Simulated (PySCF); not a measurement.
# Am⁹¹⁺, Am⁹²⁺: ionisation energies in even-tempered 18s8p5d5f4g

Aim: the ionisation energy of americium from differences of total energies, at each level of theory, and how far each lands from the tabulated value where there is one.

Method: unrestricted determinants in a Gaussian basis, no spin-orbit coupling in the energies. Code: PySCF 2.14.0.

## 1. The system

| Item | Value |
| --- | --- |
| Element | americium (Z = 95) |
| Basis | an uncontracted even-tempered set (18 s from 86 bohr⁻², ratio 2.2; 8 p from 130 bohr⁻², ratio 2.4; 5 d from 390 bohr⁻², ratio 2.4; 5 f from 580 bohr⁻², ratio 2.4; 4 g from 870 bohr⁻², ratio 2.4) |
| Hamiltonian | scalar relativity by spin-free X2C-1e |
| State 1 | Am⁹¹⁺: [He] 2s2, closed-shell 1S |
| State 2 | Am⁹²⁺: [He] 2s1, 2S determinant |
| Needed too, but not shown | Am⁹³⁺ 1s2 (1S) |
| Methods | UHF, LDA, PBE, PBE0, r2SCAN, M06-2X, B97-3, MP2 |
| Core shells frozen in the correlated runs | all electrons: nothing (for Am⁹¹⁺) |

Outer shells as boxes (Hund's rule):

Am91+ [He] 2s2
```
[He] core
2s [↑↓]
```

Am92+ [He] 2s1
```
[He] core
2s [↑ ]
```

The runs were made by one driver on top of PySCF. The scripts below sum up each run's settings (the driver also hands on starting orbitals that pick excited configurations, and frozen orbitals as a list rather than a count), and the logs come from the driver's own runs. The driver starts from symmetry-adapted Hartree-Fock orbitals, holds the occupation by maximum overlap and uses a logarithmic radial grid for functionals, so a plain start would take other cycles.

The integrals over 138 functions and the set-up took 2.2 s of CPU time.

## 2. Am⁹¹⁺, method by method

Level: UHF.

Contents of input.py:

```python
from pyscf import gto, scf, dft, mp, cc
mol = gto.M(atom="Am 0 0 0", charge=91, spin=0, symmetry="D2h",
            basis=gto.etbs([(0, 18, 86, 2.2), (1, 8, 130, 2.4), (2, 5, 390, 2.4), (3, 5, 580, 2.4), (4, 4, 870, 2.4)]),
            nucmod="G")
mf = scf.UHF(mol).sfx2c1e()
mf.irrep_nelec = {'Ag': (2, 2)}
mf.kernel()
```

What it wrote:

```text
damping factor = 0
level_shift factor = 0
DIIS = <class 'pyscf.scf.diis.CDIIS'>
diis_start_cycle = 1
diis_space = 10
diis_damp = 0
SCF conv_tol = 1e-09
SCF conv_tol_grad = None
number electrons alpha = 2  beta = 2
cycle= 1 E= -12988.5053754937  delta_E= -1.64e-11  |g|= 2.18e-08  |ddm|= 8.77e-09
converged SCF energy = -12988.5053754937  <S^2> = -4.4408921e-15  2S+1 = 1
```

It used 3 s of CPU time after the integrals (shared host).

The occupied shells:

```csv
shell,electrons,mean orbital energy (eV),spread (eV),rms radius (bohr)
1s,2,-138893.5,0,0.0144
2s,2,-35131.9,0,0.0568
```

⟨S²⟩ = 0.000, ⟨L²⟩ = 0.00.

Level: LDA.

input.py differs from the last one in:

```diff
@@ -4,3 +4,3 @@
             nucmod="G")
-mf = scf.UHF(mol).sfx2c1e()
+mf = dft.UKS(mol, xc="LDA,VWN").sfx2c1e()
 mf.irrep_nelec = {'Ag': (2, 2)}
```

What it wrote:

```text
damping factor = 0
level_shift factor = 0
DIIS = <class 'pyscf.scf.diis.CDIIS'>
diis_start_cycle = 1
diis_space = 10
diis_damp = 0
SCF conv_tol = 1e-09
SCF conv_tol_grad = None
number electrons alpha = 2  beta = 2
XC functionals = LDA,VWN
    P. A. M. Dirac.,  Math. Proc. Cambridge Philos. Soc. 26, 376 (1930)
    F. Bloch.,  Z. Phys. 57, 545 (1929)
    S. H. Vosko, L. Wilk, and M. Nusair.,  Can. J. Phys. 58, 1200 (1980)
cycle= 1 E= -12977.7118485846  delta_E= -0.0137  |g|= 0.0659  |ddm|= 0.00258
cycle= 2 E= -12977.7118493564  delta_E= -7.72e-07  |g|= 0.000883  |ddm|= 3.02e-05
cycle= 3 E= -12977.7118493566  delta_E= -1.44e-10  |g|= 3.66e-07  |ddm|= 4.54e-07
converged SCF energy = -12977.7118493566  <S^2> = -4.4408921e-16  2S+1 = 1
```

CPU time 0.37 s on a shared host, the integrals not counted.

Level: PBE.

input.py differs from the last one in:

```diff
@@ -4,3 +4,3 @@
             nucmod="G")
-mf = dft.UKS(mol, xc="LDA,VWN").sfx2c1e()
+mf = dft.UKS(mol, xc="PBE").sfx2c1e()
 mf.irrep_nelec = {'Ag': (2, 2)}
```

What it wrote:

```text
damping factor = 0
level_shift factor = 0
DIIS = <class 'pyscf.scf.diis.CDIIS'>
diis_start_cycle = 1
diis_space = 10
diis_damp = 0
SCF conv_tol = 1e-09
SCF conv_tol_grad = None
number electrons alpha = 2  beta = 2
XC functionals = PBE
    J. P. Perdew, K. Burke, and M. Ernzerhof.,  Phys. Rev. Lett. 77, 3865 (1996)
    J. P. Perdew, K. Burke, and M. Ernzerhof.,  Phys. Rev. Lett. 78, 1396 (1997)
    J. P. Perdew, K. Burke, and M. Ernzerhof.,  Phys. Rev. Lett. 77, 3865 (1996)
    J. P. Perdew, K. Burke, and M. Ernzerhof.,  Phys. Rev. Lett. 78, 1396 (1997)
cycle= 1 E= -12992.2214752488  delta_E= -0.0192  |g|= 0.0349  |ddm|= 0.00266
cycle= 2 E= -12992.2214753641  delta_E= -1.15e-07  |g|= 0.00035  |ddm|= 1.36e-05
cycle= 3 E= -12992.2214753641  delta_E= -2.55e-11  |g|= 1.85e-06  |ddm|= 2e-07
converged SCF energy = -12992.2214753641  <S^2> = -3.9968029e-15  2S+1 = 1
```

CPU time 0.42 s on a shared host, the integrals not counted.

Level: PBE0.

input.py differs from the last one in:

```diff
@@ -4,3 +4,3 @@
             nucmod="G")
-mf = dft.UKS(mol, xc="PBE").sfx2c1e()
+mf = dft.UKS(mol, xc="PBE0").sfx2c1e()
 mf.irrep_nelec = {'Ag': (2, 2)}
```

What it wrote:

```text
damping factor = 0
level_shift factor = 0
DIIS = <class 'pyscf.scf.diis.CDIIS'>
diis_start_cycle = 1
diis_space = 10
diis_damp = 0
SCF conv_tol = 1e-09
SCF conv_tol_grad = None
number electrons alpha = 2  beta = 2
XC functionals = PBE0
    C. Adamo and V. Barone.,  J. Chem. Phys. 110, 6158 (1999)
    M. Ernzerhof and G. E. Scuseria.,  J. Chem. Phys. 110, 5029 (1999)
cycle= 1 E= -12991.311933885  delta_E= -0.0108  |g|= 0.0222  |ddm|= 0.002
cycle= 2 E= -12991.3119339337  delta_E= -4.87e-08  |g|= 0.000162  |ddm|= 7.42e-06
cycle= 3 E= -12991.3119339337  delta_E= 7.28e-12  |g|= 9.11e-07  |ddm|= 8.05e-08
converged SCF energy = -12991.3119339337  <S^2> = -8.8817842e-16  2S+1 = 1
```

CPU time 1.8 s on a shared host, the integrals not counted.

Level: r2SCAN.

input.py differs from the last one in:

```diff
@@ -4,3 +4,3 @@
             nucmod="G")
-mf = dft.UKS(mol, xc="PBE0").sfx2c1e()
+mf = dft.UKS(mol, xc="R2SCAN").sfx2c1e()
 mf.irrep_nelec = {'Ag': (2, 2)}
```

What it wrote:

```text
damping factor = 0
level_shift factor = 0
DIIS = <class 'pyscf.scf.diis.CDIIS'>
diis_start_cycle = 1
diis_space = 10
diis_damp = 0
SCF conv_tol = 1e-09
SCF conv_tol_grad = None
number electrons alpha = 2  beta = 2
XC functionals = R2SCAN
    J. W. Furness, A. D. Kaplan, J. Ning, J. P. Perdew, and J. Sun.,  J. Phys. Chem. Lett. 11, 8208-8215 (2020)
    J. W. Furness, A. D. Kaplan, J. Ning, J. P. Perdew, and J. Sun.,  J. Phys. Chem. Lett. 11, 9248-9248 (2020)
    J. W. Furness, A. D. Kaplan, J. Ning, J. P. Perdew, and J. Sun.,  J. Phys. Chem. Lett. 11, 8208-8215 (2020)
    J. W. Furness, A. D. Kaplan, J. Ning, J. P. Perdew, and J. Sun.,  J. Phys. Chem. Lett. 11, 9248-9248 (2020)
cycle= 1 E= -12990.4650457099  delta_E= -0.00721  |g|= 0.0256  |ddm|= 0.00406
cycle= 2 E= -12990.4650457453  delta_E= -3.54e-08  |g|= 0.00015  |ddm|= 5.53e-06
cycle= 3 E= -12990.4650457453  delta_E=    0  |g|= 1.36e-06  |ddm|= 6.16e-08
converged SCF energy = -12990.4650457453  <S^2> = -8.8817842e-16  2S+1 = 1
```

CPU time 0.67 s on a shared host, the integrals not counted.

Level: M06-2X.

input.py differs from the last one in:

```diff
@@ -4,3 +4,3 @@
             nucmod="G")
-mf = dft.UKS(mol, xc="R2SCAN").sfx2c1e()
+mf = dft.UKS(mol, xc="M062X").sfx2c1e()
 mf.irrep_nelec = {'Ag': (2, 2)}
```

What it wrote:

```text
damping factor = 0
level_shift factor = 0
DIIS = <class 'pyscf.scf.diis.CDIIS'>
diis_start_cycle = 1
diis_space = 10
diis_damp = 0
SCF conv_tol = 1e-09
SCF conv_tol_grad = None
number electrons alpha = 2  beta = 2
XC functionals = M062X
    Y. Zhao and D. G. Truhlar.,  Theor. Chem. Acc. 120, 215 (2008)
    Y. Zhao and D. G. Truhlar.,  Theor. Chem. Acc. 120, 215 (2008)
cycle= 1 E= -12993.6154519707  delta_E= -0.0157  |g|= 0.253  |ddm|= 0.0053
cycle= 2 E= -12993.6154522494  delta_E= -2.79e-07  |g|= 0.00213  |ddm|= 3.36e-05
cycle= 3 E= -12993.6154522494  delta_E= -2.36e-11  |g|= 1.61e-05  |ddm|= 1.49e-07
converged SCF energy = -12993.6154522494  <S^2> = -4.4408921e-15  2S+1 = 1
```

CPU time 2.4 s on a shared host, the integrals not counted.

Level: B97-3.

input.py differs from the last one in:

```diff
@@ -4,3 +4,3 @@
             nucmod="G")
-mf = dft.UKS(mol, xc="M062X").sfx2c1e()
+mf = dft.UKS(mol, xc="HYB_GGA_XC_B97_3").sfx2c1e()
 mf.irrep_nelec = {'Ag': (2, 2)}
```

What it wrote:

```text
damping factor = 0
level_shift factor = 0
DIIS = <class 'pyscf.scf.diis.CDIIS'>
diis_start_cycle = 1
diis_space = 10
diis_damp = 0
SCF conv_tol = 1e-09
SCF conv_tol_grad = None
number electrons alpha = 2  beta = 2
XC functionals = HYB_GGA_XC_B97_3
    T. W. Keal and D. J. Tozer.,  J. Chem. Phys. 123, 121103 (2005)
cycle= 1 E= -12991.3678014845  delta_E= -0.0112  |g|= 0.054  |ddm|= 0.00225
cycle= 2 E= -12991.3678015287  delta_E= -4.41e-08  |g|= 0.000356  |ddm|= 1.12e-05
cycle= 3 E= -12991.3678015287  delta_E= -1.64e-11  |g|= 2.36e-06  |ddm|= 5.4e-08
converged SCF energy = -12991.3678015287  <S^2> = -4.8849813e-15  2S+1 = 1
```

CPU time 2.7 s on a shared host, the integrals not counted.

Level: MP2 (all electrons).

input.py differs from the last one in:

```diff
@@ -4,4 +4,5 @@
             nucmod="G")
-mf = dft.UKS(mol, xc="HYB_GGA_XC_B97_3").sfx2c1e()
+mf = scf.UHF(mol).sfx2c1e()
 mf.irrep_nelec = {'Ag': (2, 2)}
 mf.kernel()
+mp.UMP2(mf, frozen=[[133, 134, 135, 136, 137], [133, 134, 135, 136, 137]]).kernel()
```

This step left no log, only its results.

CPU time 2.3 s on a shared host, the integrals not counted.

With 4 electrons correlated, the MP2 correlation energy is -0.24988 hartree (-0.00507 same spin, -0.24481 opposite spin); the SCS form gives -0.29546. Largest pairs of shells: 2s-2s -0.1270, 1s-1s -0.0861, 1s-2s -0.0369.

At this charge the one-electron X2C treatment keeps the bare 1/r₁₂, with no two-electron picture change or Breit term, which inflates the 1s pair energies well beyond their four-component values.

Radial density 4πr²ρ of Am⁹¹⁺ at UHF, without picture-change correction:

```
r (bohr)   density
0.000286      10.8
0.000480      19.7
0.000808      34.7
 0.00136      58.1
 0.00229      90.6
 0.00384       125
 0.00647       140
  0.0109       109
  0.0183      51.0
  0.0308      35.5
  0.0518      38.0
  0.0871      8.91
   0.146     0.163
   0.246  7.44e-05
```

## 3. Am⁹²⁺: the ladder of methods

Level: UHF.

Contents of input.py:

```python
from pyscf import gto, scf, dft, mp, cc
mol = gto.M(atom="Am 0 0 0", charge=92, spin=1, symmetry="D2h",
            basis=gto.etbs([(0, 18, 86, 2.2), (1, 8, 130, 2.4), (2, 5, 390, 2.4), (3, 5, 580, 2.4), (4, 4, 870, 2.4)]),
            nucmod="G")
mf = scf.UHF(mol).sfx2c1e()
mf.irrep_nelec = {'Ag': (2, 1)}
mf.kernel()
```

What it wrote:

```text
damping factor = 0
level_shift factor = 0
DIIS = <class 'pyscf.scf.diis.CDIIS'>
diis_start_cycle = 1
diis_space = 10
diis_damp = 0
SCF conv_tol = 1e-09
SCF conv_tol_grad = None
number electrons alpha = 2  beta = 1
cycle= 1 E= -11697.4509795455  delta_E= -1.27e-11  |g|= 3.03e-07  |ddm|= 1.04e-08
converged SCF energy = -11697.4509795455  <S^2> = 0.75000036  2S+1 = 2.0000004
```

CPU time 3.8 s on a shared host, the integrals not counted.

The occupied shells:

| shell | electrons | mean orbital energy (eV) | spread (eV) | rms radius (bohr) |
| --- | --- | --- | --- | --- |
| 1s α | 1 | -139621.9 | 0 | 0.0144 |
| 1s β | 1 | -139498.5 | 0 | 0.0144 |
| 2s α | 1 | -35615.1 | 0 | 0.0565 |

⟨S²⟩ = 0.750, ⟨L²⟩ = 0.00.

Level: LDA.

input.py differs from the last one in:

```diff
@@ -4,3 +4,3 @@
             nucmod="G")
-mf = scf.UHF(mol).sfx2c1e()
+mf = dft.UKS(mol, xc="LDA,VWN").sfx2c1e()
 mf.irrep_nelec = {'Ag': (2, 1)}
```

What it wrote:

```text
damping factor = 0
level_shift factor = 0
DIIS = <class 'pyscf.scf.diis.CDIIS'>
diis_start_cycle = 1
diis_space = 10
diis_damp = 0
SCF conv_tol = 1e-09
SCF conv_tol_grad = None
number electrons alpha = 2  beta = 1
XC functionals = LDA,VWN
    P. A. M. Dirac.,  Math. Proc. Cambridge Philos. Soc. 26, 376 (1930)
    F. Bloch.,  Z. Phys. 57, 545 (1929)
    S. H. Vosko, L. Wilk, and M. Nusair.,  Can. J. Phys. 58, 1200 (1980)
cycle= 1 E= -11687.3182222406  delta_E= -0.0111  |g|= 0.0589  |ddm|= 0.00193
cycle= 2 E= -11687.3182227806  delta_E= -5.4e-07  |g|= 0.000691  |ddm|= 1.75e-05
cycle= 3 E= -11687.3182227806  delta_E= -7.64e-11  |g|= 1.48e-07  |ddm|= 1.91e-07
converged SCF energy = -11687.3182227806  <S^2> = 0.75000003  2S+1 = 2
```

CPU time 0.5 s on a shared host, the integrals not counted.

Level: PBE.

input.py differs from the last one in:

```diff
@@ -4,3 +4,3 @@
             nucmod="G")
-mf = dft.UKS(mol, xc="LDA,VWN").sfx2c1e()
+mf = dft.UKS(mol, xc="PBE").sfx2c1e()
 mf.irrep_nelec = {'Ag': (2, 1)}
```

What it wrote:

```text
damping factor = 0
level_shift factor = 0
DIIS = <class 'pyscf.scf.diis.CDIIS'>
diis_start_cycle = 1
diis_space = 10
diis_damp = 0
SCF conv_tol = 1e-09
SCF conv_tol_grad = None
number electrons alpha = 2  beta = 1
XC functionals = PBE
    J. P. Perdew, K. Burke, and M. Ernzerhof.,  Phys. Rev. Lett. 77, 3865 (1996)
    J. P. Perdew, K. Burke, and M. Ernzerhof.,  Phys. Rev. Lett. 78, 1396 (1997)
    J. P. Perdew, K. Burke, and M. Ernzerhof.,  Phys. Rev. Lett. 77, 3865 (1996)
    J. P. Perdew, K. Burke, and M. Ernzerhof.,  Phys. Rev. Lett. 78, 1396 (1997)
cycle= 1 E= -11700.6044724259  delta_E= -0.0171  |g|= 0.0322  |ddm|= 0.00198
cycle= 2 E= -11700.6044725008  delta_E= -7.49e-08  |g|= 0.00026  |ddm|= 6.49e-06
cycle= 3 E= -11700.6044725008  delta_E= -1.46e-11  |g|= 1.35e-06  |ddm|= 7.44e-08
converged SCF energy = -11700.6044725008  <S^2> = 0.75000002  2S+1 = 2
```

It used 0.52 s of CPU time after the integrals (shared host).

Level: PBE0.

input.py differs from the last one in:

```diff
@@ -4,3 +4,3 @@
             nucmod="G")
-mf = dft.UKS(mol, xc="PBE").sfx2c1e()
+mf = dft.UKS(mol, xc="PBE0").sfx2c1e()
 mf.irrep_nelec = {'Ag': (2, 1)}
```

What it wrote:

```text
damping factor = 0
level_shift factor = 0
DIIS = <class 'pyscf.scf.diis.CDIIS'>
diis_start_cycle = 1
diis_space = 10
diis_damp = 0
SCF conv_tol = 1e-09
SCF conv_tol_grad = None
number electrons alpha = 2  beta = 1
XC functionals = PBE0
    C. Adamo and V. Barone.,  J. Chem. Phys. 110, 6158 (1999)
    M. Ernzerhof and G. E. Scuseria.,  J. Chem. Phys. 110, 5029 (1999)
cycle= 1 E= -11699.8241188048  delta_E= -0.00959  |g|= 0.0203  |ddm|= 0.00149
cycle= 2 E= -11699.8241188392  delta_E= -3.43e-08  |g|= 0.00012  |ddm|= 3.7e-06
cycle= 3 E= -11699.8241188392  delta_E= -1.82e-12  |g|= 6.61e-07  |ddm|= 3.48e-08
converged SCF energy = -11699.8241188392  <S^2> = 0.75000006  2S+1 = 2.0000001
```

It used 3.3 s of CPU time after the integrals (shared host).

Level: r2SCAN.

input.py differs from the last one in:

```diff
@@ -4,3 +4,3 @@
             nucmod="G")
-mf = dft.UKS(mol, xc="PBE0").sfx2c1e()
+mf = dft.UKS(mol, xc="R2SCAN").sfx2c1e()
 mf.irrep_nelec = {'Ag': (2, 1)}
```

What it wrote:

```text
damping factor = 0
level_shift factor = 0
DIIS = <class 'pyscf.scf.diis.CDIIS'>
diis_start_cycle = 1
diis_space = 10
diis_damp = 0
SCF conv_tol = 1e-09
SCF conv_tol_grad = None
number electrons alpha = 2  beta = 1
XC functionals = R2SCAN
    J. W. Furness, A. D. Kaplan, J. Ning, J. P. Perdew, and J. Sun.,  J. Phys. Chem. Lett. 11, 8208-8215 (2020)
    J. W. Furness, A. D. Kaplan, J. Ning, J. P. Perdew, and J. Sun.,  J. Phys. Chem. Lett. 11, 9248-9248 (2020)
    J. W. Furness, A. D. Kaplan, J. Ning, J. P. Perdew, and J. Sun.,  J. Phys. Chem. Lett. 11, 8208-8215 (2020)
    J. W. Furness, A. D. Kaplan, J. Ning, J. P. Perdew, and J. Sun.,  J. Phys. Chem. Lett. 11, 9248-9248 (2020)
cycle= 1 E= -11699.5008372249  delta_E= -0.00603  |g|= 0.0242  |ddm|= 0.00298
cycle= 2 E= -11699.5008372593  delta_E= -3.43e-08  |g|= 0.000138  |ddm|= 4.03e-06
cycle= 3 E= -11699.5008372593  delta_E= -1.82e-12  |g|= 1.09e-06  |ddm|= 3.73e-08
converged SCF energy = -11699.5008372593  <S^2> = 0.75000014  2S+1 = 2.0000001
```

CPU time 1.2 s on a shared host, the integrals not counted.

Level: M06-2X.

input.py differs from the last one in:

```diff
@@ -4,3 +4,3 @@
             nucmod="G")
-mf = dft.UKS(mol, xc="R2SCAN").sfx2c1e()
+mf = dft.UKS(mol, xc="M062X").sfx2c1e()
 mf.irrep_nelec = {'Ag': (2, 1)}
```

What it wrote:

```text
damping factor = 0
level_shift factor = 0
DIIS = <class 'pyscf.scf.diis.CDIIS'>
diis_start_cycle = 1
diis_space = 10
diis_damp = 0
SCF conv_tol = 1e-09
SCF conv_tol_grad = None
number electrons alpha = 2  beta = 1
XC functionals = M062X
    Y. Zhao and D. G. Truhlar.,  Theor. Chem. Acc. 120, 215 (2008)
    Y. Zhao and D. G. Truhlar.,  Theor. Chem. Acc. 120, 215 (2008)
cycle= 1 E= -11701.8730549996  delta_E= -0.0145  |g|= 0.219  |ddm|= 0.00438
cycle= 2 E= -11701.8730552191  delta_E= -2.19e-07  |g|= 0.00202  |ddm|= 2.68e-05
cycle= 3 E= -11701.8730552191  delta_E= -1.64e-11  |g|= 1.2e-05  |ddm|= 1.12e-07
converged SCF energy = -11701.8730552191  <S^2> = 0.75000011  2S+1 = 2.0000001
```

It used 3.3 s of CPU time after the integrals (shared host).

Level: B97-3.

input.py differs from the last one in:

```diff
@@ -4,3 +4,3 @@
             nucmod="G")
-mf = dft.UKS(mol, xc="M062X").sfx2c1e()
+mf = dft.UKS(mol, xc="HYB_GGA_XC_B97_3").sfx2c1e()
 mf.irrep_nelec = {'Ag': (2, 1)}
```

What it wrote:

```text
damping factor = 0
level_shift factor = 0
DIIS = <class 'pyscf.scf.diis.CDIIS'>
diis_start_cycle = 1
diis_space = 10
diis_damp = 0
SCF conv_tol = 1e-09
SCF conv_tol_grad = None
number electrons alpha = 2  beta = 1
XC functionals = HYB_GGA_XC_B97_3
    T. W. Keal and D. J. Tozer.,  J. Chem. Phys. 123, 121103 (2005)
cycle= 1 E= -11700.0328091177  delta_E= -0.00981  |g|= 0.0513  |ddm|= 0.00196
cycle= 2 E= -11700.0328091551  delta_E= -3.75e-08  |g|= 0.000313  |ddm|= 9.71e-06
cycle= 3 E= -11700.0328091551  delta_E= 3.64e-12  |g|= 1.73e-06  |ddm|= 4.85e-08
converged SCF energy = -11700.0328091551  <S^2> = 0.75000007  2S+1 = 2.0000001
```

CPU time 2.3 s on a shared host, the integrals not counted.

Level: MP2 (all electrons).

input.py differs from the last one in:

```diff
@@ -4,4 +4,5 @@
             nucmod="G")
-mf = dft.UKS(mol, xc="HYB_GGA_XC_B97_3").sfx2c1e()
+mf = scf.UHF(mol).sfx2c1e()
 mf.irrep_nelec = {'Ag': (2, 1)}
 mf.kernel()
+mp.UMP2(mf, frozen=[[133, 134, 135, 136, 137], [133, 134, 135, 136, 137]]).kernel()
```

This step left no log, only its results.

It used 3.2 s of CPU time after the integrals (shared host).

With 3 electrons correlated, the MP2 correlation energy is -0.11389 hartree (-0.00255 same spin, -0.11134 opposite spin); the SCS form gives -0.13446. Largest pairs of shells: 1s-1s -0.0928, 1s-2s -0.0211, 2s-2s 0.0000.

Radial density 4πr²ρ of Am⁹²⁺ at UHF, without picture-change correction:

| r (bohr) | density | spin density |
| --- | --- | --- |
| 0.000286 | 9.97 | 0.879 |
| 0.000480 | 18.2 | 1.595 |
| 0.000808 | 32.0 | 2.780 |
| 0.00136 | 53.7 | 4.578 |
| 0.00229 | 84.0 | 6.881 |
| 0.00384 | 117 | 8.730 |
| 0.00647 | 132 | 7.820 |
| 0.0109 | 107 | 2.700 |
| 0.0183 | 50.4 | 0.595 |
| 0.0308 | 22.5 | 13.154 |
| 0.0518 | 19.2 | 18.822 |
| 0.0871 | 4.39 | 4.391 |
| 0.146 | 0.0775 | 0.077 |
| 0.246 | 3.35e-05 | 0.000 |

## 4. How the shells move

Highest occupied Hartree-Fock shell of each state: Am⁹¹⁺ 2s at -35131.9 eV; Am⁹²⁺ 2s α at -35615.1 eV.

## 5. The energy differences

Ionisation energy: Am⁹¹⁺ [He] 2s2 (1S) → Am⁹²⁺ [He] 2s1 (2S).

```
                 method  value (eV)  less the reference (eV)  CPU time, both states (s)
                    UHF     35131.4                    +31.4                        6.8
                    LDA     35113.4                    +13.4                       0.87
                    PBE     35146.7                    +46.7                       0.94
                   PBE0     35143.2                    +43.2                        5.1
                 r2SCAN     35128.9                    +28.9                        1.9
                 M06-2X     35150.1                    +50.1                        5.7
                  B97-3     35139.0                    +39.0                          5
    MP2 (all electrons)     35135.1                    +35.1                         12
SCS-MP2 (all electrons)     35135.8                    +35.8                         12
```

Reference: 35100 ± 300 eV (theoretical estimate listed by NIST; NIST Atomic Spectra Database, ionization energies). For this ion Breit and QED terms and the two-electron picture change, all absent here, are large against electron correlation.

Ionisation energy: Am⁹²⁺ [He] 2s1 (2S) → Am⁹³⁺ 1s2 (1S).

```csv
method,value (eV),less the reference (eV)
UHF,35615.0,+65.6
LDA,35594.0,+44.6
PBE,35629.4,+80.0
PBE0,35625.9,+76.5
r2SCAN,35611.6,+62.2
M06-2X,35631.2,+81.8
B97-3,35619.5,+70.1
MP2 (all electrons),35615.4,+66.0
SCS-MP2 (all electrons),35615.4,+66.0
```

Reference: 35549.4 ± 0.7 eV (theoretical estimate listed by NIST; NIST Atomic Spectra Database, ionization energies). For this ion Breit and QED terms and the two-electron picture change, all absent here, are large against electron correlation.

The differences also use runs on Am⁹³⁺ 1s2 (1S), which are not shown here. Times are CPU seconds on a shared host without the integrals; correlated rows include their Hartree-Fock run, whose time holds the symmetry-adapted start and any spin-orbit constants, while functionals begin from orbitals already made.

## 6. Results

| quantity | value |
| --- | --- |
| ionisation energy, Am⁹¹⁺ | UHF 35131.4, MP2 (all electrons) 35135.1 eV; reference 35100 ± 300 |
| ionisation energy, Am⁹²⁺ | UHF 35615.0, MP2 (all electrons) 35615.4 eV; reference 35549.4 ± 0.7 |

What this shows: For the first difference the methods span 36.702 eV, from LDA (35113.4) to M06-2X (35150.1). The reference is uncertain or not like for like (spin-orbit coupling or other relativistic terms), so no ranking of close methods is drawn. The basis is finite, and no extrapolation was made.
